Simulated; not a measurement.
# Y2C: lattice vibrations and screening, part 4 of 4

The task, for Y2C: relax the cell, relax to small forces and stress, get the zone-centre modes and read the electric field gradients at the nuclei.

DFT PBEsol, scalar-relativistic, plane waves, PAW.

## (5) Phonons at the zone centre

input.yaml reads:

```yaml
crystal:
  lattice:
    - [1.7841584182, 1.0300843431, 6.0739542926]
    - [-1.7841584182, 1.0300843431, 6.0739542926]
    - [0.0, -2.0601686861, 6.0739542926]
  atoms:
    - { symbol: "Y", position: [0.2602534018, 0.2602534018, 0.2602534018] }
    - { symbol: "Y", position: [0.7397465982, 0.7397465982, 0.7397465982] }
    - { symbol: C, position: [0.0, 0.0, 0.0] }
basis:
  ecutwfc: 420
kpoints:
  mp_grid: { grid: [15, 15, 15] }
hamiltonian:
  xc: pbesol
scf:
  occupations: { method: fermi_dirac, width: 0.15 }
output:
  eigenvalues: true
phonons:
  method: dfpt
  eigenvectors: true
```

The run is started by

```
$ dft run input.yaml --threads 1 --pin off --max-ram 2560MiB --backend cpu --events-out ev --progress --plain --runs-dir out
```

What it wrote:

```text
Warning: RAYON_NUM_THREADS=1 ignored (pool sized by the plan → 1); use --threads N
band count auto-derived: 18 (N_el = 26.0; filled up to band 13; 17 by the electrons, moments and atoms)
Engine: dft, x86_64-unknown-linux-gnu
Pseudopotentials: kind: paw
Pseudopotential: Y, paw, valence charge 11, recommended cutoff 420 eV (normal), Y.paw
Pseudopotential: C, paw, valence charge 4, recommended cutoff 420 eV (normal), C.paw
Functional definition: PBEsol
  exchange = pbesol_x
  correlation = pbesol_c
Crystal: 3 atoms, lattice volume = 66.978 Å³
Basis set: ecut = 420 eV, 1293 PW (Γ), exchange–correlation on 90×90×90 points (8 copies of the dense FFT grid, shifted against one another)
Bands: 18, of which v1, the nominal top of the filled ones, is band 13 counted from 1 (12 counted from 0)
Symmetry: 12 space group operations
k-points: 904 of 3375 (irreducible under 2 space group operations, time reversal used)
Non-local potential: Y, projectors of the file, l = 0: 3, l = 1: 2, l = 2: 2, l = 3: 1
Non-local potential: C, projectors of the file, l = 0: 2, l = 1: 2, l = 2: 1
PAW form: soft (Blöchl's): semilocal exchange-correlation on the pseudo side does not see the compensation charge
PAW frozen core: Y, regenerated for the run's functional, and the local potential with it (the file was generated under x = pbe(κ = 0.804, μ = 0.2195149727645171), c = pbe(β = 0.06672455060314922))
PAW frozen core: C, regenerated for the run's functional, and the local potential with it (the file was generated under x = pbe(κ = 0.804, μ = 0.2195149727645171), c = pbe(β = 0.06672455060314922))
PAW one-centre angular grid: Y, 590 points (default); XC on 64 Gauss nodes
PAW one-centre angular grid: C, 110 points (default); XC on 64 Gauss nodes
Initial density: superposition of atomic densities (neutral atoms: chi_scale 0, normalization atom), corrected by the library's trained network
Initial wavefunctions: pseudopotential atomic-orbital guess
Functional: x = pbesol(κ = 0.804, μ = 0.12345679012345678), c = pbesol(β = 0.046)
SCF iter   1: F=—  HF=-7837.930378 eV  |F-HF|=—  |Δ(HF+E_count)|=         —  Δρ=7.80e-3  dr2=6.01e-2  ethr=1.77e-3  ⟨swp⟩=4.7  Hψ=71510  notcnv=0
preconditioner: auto → Kerker (q_TF=auto, 2.330 Å⁻¹)  [metal: Δε(μ)=0.009 eV  Ē_g=5.471 eV  σ=0.150 eV  W_gap=0.01  n_scr=16 (ndim 8)  ℏωp=14.3 eV  f_vac=0.000  D(μ)=2.58/eV (n_scr^D=22)]
SCF iter   2: F=—  HF=-7837.916710 eV  |F-HF|=—  |Δ(HF+E_count)|=   1.37e-2  Δρ=1.63e-3  dr2=2.83e-3  ethr=2.31e-4  ⟨swp⟩=1.7  Hψ=24882  notcnv=0
SCF iter   3: F=—  HF=-7837.916612 eV  |F-HF|=—  |Δ(HF+E_count)|=   9.84e-5  Δρ=8.84e-4  dr2=1.21e-3  ethr=1.09e-5  ⟨swp⟩=1.0  Hψ=16312  notcnv=0
SCF iter   4: F=—  HF=-7837.916472 eV  |F-HF|=—  |Δ(HF+E_count)|=   1.39e-4  Δρ=1.18e-4  dr2=4.22e-5  ethr=4.65e-6  ⟨swp⟩=2.1  Hψ=19185  notcnv=0
SCF iter   5: F=—  HF=-7837.916463 eV  |F-HF|=—  |Δ(HF+E_count)|=   9.06e-6  Δρ=2.23e-5  dr2=7.52e-7  ethr=1.62e-7  ⟨swp⟩=2.3  Hψ=21371  notcnv=0
SCF iter   6: F=—  HF=-7837.916489 eV  |F-HF|=—  |Δ(HF+E_count)|=   2.62e-5  Δρ=7.71e-6  dr2=4.52e-8  ethr=2.89e-9  ⟨swp⟩=2.1  Hψ=21305  notcnv=0
SCF iter   7: F=—  HF=-7837.916489 eV  |F-HF|=—  |Δ(HF+E_count)|=   3.41e-9  Δρ=1.38e-6  dr2=1.37e-9  ethr=1.74e-10  ⟨swp⟩=2.3  Hψ=21988  notcnv=0
SCF iter   8: F=—  HF=-7837.916489 eV  |F-HF|=—  |Δ(HF+E_count)|=  2.11e-10  Δρ=3.38e-7  dr2=1.04e-10  ethr=5.29e-12  ⟨swp⟩=2.0  Hψ=19955  notcnv=0
SCF iter   9: F=-7837.916489 eV  HF=-7837.916489 eV  |F-HF|=5.46e-12  |Δ(HF+E_count)|=  5.46e-12  Δρ=6.56e-8  dr2=3.08e-12  ethr=1.00e-12  ⟨swp⟩=5.0  Hψ=67492  notcnv=0
SCF 1 converged in 9 iterations: F = -7837.916489 eV  dr2 = 3.08e-12
DFPT response loops at Γ: preconditioner auto → Kerker (q_TF=auto, 2.330 Å⁻¹) (partly filled bands, converged f_vac=0.000); β = 1.00, the filter's whole step (`scf.mixing.beta` (0.50) is not read by the response loops under this deck's `scf.mixing.preconditioner`; to damp them name `kerker` or `kerker_dos`, under which they read `scf.mixing.beta`, and type it under 1.00, their step now; both keys bind the ground state too); Broyden in place of MSR1
the response loops of the zone centre start from zero, take more passes and end by a threshold: the memory limit or budget leaves too little room for the subspace of the ground state's own states beside the solves, or none could be made (phonons.method)
SCF converged after 9 iterations
Free energy (F): -7837.916489 eV
Harris-Foulkes:  -7837.916489 eV  (|F-HF|=5.46e-12)
Internal energy: -7837.735288 eV  (E = F + TS)
E sigma→0 (E₀):  -7837.825889 eV
Entropy (-TS):   -0.181201 eV (-60.400 meV/atom)
Fermi energy:    9.811955 eV
--- Per-component energies (eV) ---
  E_band       = -204.461428
  E_kinetic    = 699.343023
  E_local      = -1422.160892  (includes V_loc(G=0)·N_el)
  E_nonlocal   = 129.646903
  E_hartree    = 480.600314
  E_xc         = -392.321500
  E_vxc        = -457.255302  (∫ρ·V_xc dr)
  E_paw        = -5641.602296  (= ΣΔE_a)
  E_vpaw       = -115.235825  (= ΣTr[D̂ρ^β])
  E_aug_tail   = 0.000010  (compensation charges beyond the density's cutoff)
  E_ewald      = -1691.559496
  E_core_change = 0.318646  (= ΣΔE_core)
  E_smearing   = -0.181201  (= −TS)
  E_closure    = 0.000000  (closes the sum)
  Σ components = -7837.916489   (vs F -7837.916489, Δ=0.00e0)
--- Band table (eV; the first three rows and the last of 904) ---
  k-point 0: bands = ["-31.9912", "-31.9059", "-12.4415", "-11.8353", "-11.8353", "-11.7566", "-11.7566", "-11.7535", "0.6196", "6.3190", "7.8741", "8.4257", "8.4257", "11.9509", "11.9673", "11.9673", "13.8305", "13.8305"]
  k-point 1: bands = ["-31.9882", "-31.9046", "-12.4329", "-11.8640", "-11.8426", "-11.7791", "-11.7598", "-11.7520", "0.6609", "6.4067", "7.6607", "8.4473", "8.6237", "11.7847", "11.9986", "12.0310", "13.2094", "13.7863"]
  k-point 2: bands = ["-31.9794", "-31.9009", "-12.4091", "-11.9381", "-11.8629", "-11.8405", "-11.7695", "-11.7550", "0.7725", "6.6561", "7.3523", "8.5020", "8.8778", "11.3513", "12.1382", "12.2124", "12.5254", "13.7707"]
  k-point 903: bands = ["-31.9797", "-31.9133", "-12.3261", "-11.9037", "-11.8352", "-11.8297", "-11.7825", "-11.7675", "0.7809", "5.8704", "8.3534", "8.4953", "9.0381", "10.8582", "11.8670", "12.2405", "13.3101", "13.5223"]
--- Phonons (Γ-DFPT): 4 representative perturbations + reference, on 904 of 3375 k-points (Σ response iterations 28) ---
  k mesh reduced under 2 symmetry operations, with k and −k counted as one. Each operation leaves every solved perturbation unchanged. A smaller set is not used because it would not reduce the number of displacements times k-points to solve
  ASR residual: 2.588e-4 → 0.000e0 eV/Å²; symmetrization residual: 9.840e-7 eV/Å²
  ASR residual per site (eV/Å²): 2.59e-4 2.59e-4 2.47e-5
  Γ frequencies (cm⁻¹): 0.00 0.00 0.00 136.85 136.85 225.09 350.89 350.89 401.08
  non-analytic LO–TO correction: not included (Born effective charges unavailable; polar crystals: no LO–TO splitting at Γ)
```

It took 32 min on 1 thread of an x86-64 CPU, shared host; peak memory 1.5 GiB.

The optical modes at Γ, the three translations left out (i: imaginary):

| cm⁻¹ | meV | modes |
| --- | --- | --- |
| 137 | 17.0 | 2 |
| 225 | 27.9 | 1 |
| 351 | 43.5 | 2 |
| 401 | 49.7 | 1 |

Displacements in the lowest optical mode (137 cm⁻¹), eigenvector over the root of the mass, scaled so that the longest move is 1. It is one member of a degenerate level, so its direction within the level is arbitrary.

| atom | x | y | z |
| --- | --- | --- | --- |
| Y1 | -0.20 | -0.98 | 0.00 |
| Y2 | 0.20 | 0.98 | 0.00 |
| C3 | 0.00 | 0.00 | 0.00 |

Displacements in the highest mode (401 cm⁻¹), eigenvector over the root of the mass, scaled so that the longest move is 1.

| atom | x | y | z |
| --- | --- | --- | --- |
| Y1 | 0.00 | 0.00 | -0.07 |
| Y2 | 0.00 | 0.00 | -0.07 |
| C3 | 0.00 | 0.00 | 1.00 |

## (6) Electric field gradients at the nuclei

Changes to input.yaml since step 5:

```diff
@@ -18,5 +18,11 @@
 output:
+  forces: true
+  stress: true
   eigenvalues: true
-phonons:
-  method: dfpt
-  eigenvectors: true
+  efg: {}
+checkpoint:
+  read: start.run
+  write: ck
+  compress: false
+  write_wavefunctions: false
+  write_every: 100000
```

The run is started by

```
$ dft run input.yaml --threads 1 --pin off --max-ram 2560MiB --backend cpu --events-out ev --progress --plain --runs-dir out
```

What it wrote (excerpt; [...] marks lines left out):

```text
Warning: RAYON_NUM_THREADS=1 ignored (pool sized by the plan → 1); use --threads N
[...]
band count auto-derived: 18 (N_el = 26.0; filled up to band 13; 17 by the electrons, moments and atoms)
Y: output.efg is read without spin–orbit coupling, which moves field gradients at and beside such atoms by some per cent and up to a factor of two; PAW files take it under magnetization.noncollinear and magnetization.spin_orbit
[...]
Pseudopotentials: kind: paw
[...]
  atom   2  Y  V_zz =    -0.927043   η = 0.0000   by run symmetry: allowed
            electrostatic potential = -5715.938367 V   contact ρ = none
  atom   3  C  V_zz =    +0.626621   η = 0.0000   by run symmetry: allowed
            electrostatic potential = -418.359409 V   contact ρ = none
--- Band table (eV; the first three rows and the last of 344) ---
  k-point 0: bands = ["-31.9912", "-31.9059", "-12.4415", "-11.8353", "-11.8353", "-11.7566", "-11.7566", "-11.7535", "0.6196", "6.3190", "7.8741", "8.4257", "8.4257", "11.9509", "11.9673", "11.9673", "13.8305", "13.8305"]
[...]
```

Wall time 20 s (1 thread of an x86-64 CPU, shared host); peak memory 0.65 GiB.

One row a distinct site:

| atom | V_zz (10²¹ V/m²) | η |
| --- | --- | --- |
| Y1 | -0.927 | 0.00 |
| C3 | 0.627 | 0.00 |

## (7) Results

The summary covers parts 1 to 4. Changes of volume or cell count from the first structure of part 1.

| quantity | value |
| --- | --- |
| relaxed cell (conventional) | a = 3.568 Å, b = 3.568 Å, c = 18.222 Å, α = 90.00°, β = 90.00°, γ = 120.00° |
| space group (0.01 Å) | R-3m (No. 166) |
| volume | 22.33 Å³/atom |
| formation energy (elements from runs with the same settings, not shown) | -0.33 eV/atom |
| optical modes at Γ | 137 to 401 cm⁻¹ |
| largest V_zz, in size | 0.93 ×10²¹ V/m² at Y |

Relaxation lowered the volume by 1.7 %. The start is a reported cell, which holds thermal expansion that this zero-temperature run lacks. All optical modes at Γ are real, so no distortion that keeps the cell lowers the energy to second order; that says nothing of other wave vectors. The largest field gradient is at Y1 (-0.93 ×10²¹ V/m²); where the nucleus has a quadrupole moment, the product sets the coupling seen in NMR or NQR. η is zero at all sites: each lies on an axis of threefold or higher symmetry, or has no gradient. Spin-orbit coupling is left out, which matters for gradients at heavy nuclei. In a metal such response values depend on mesh and smearing, which were not converged here.
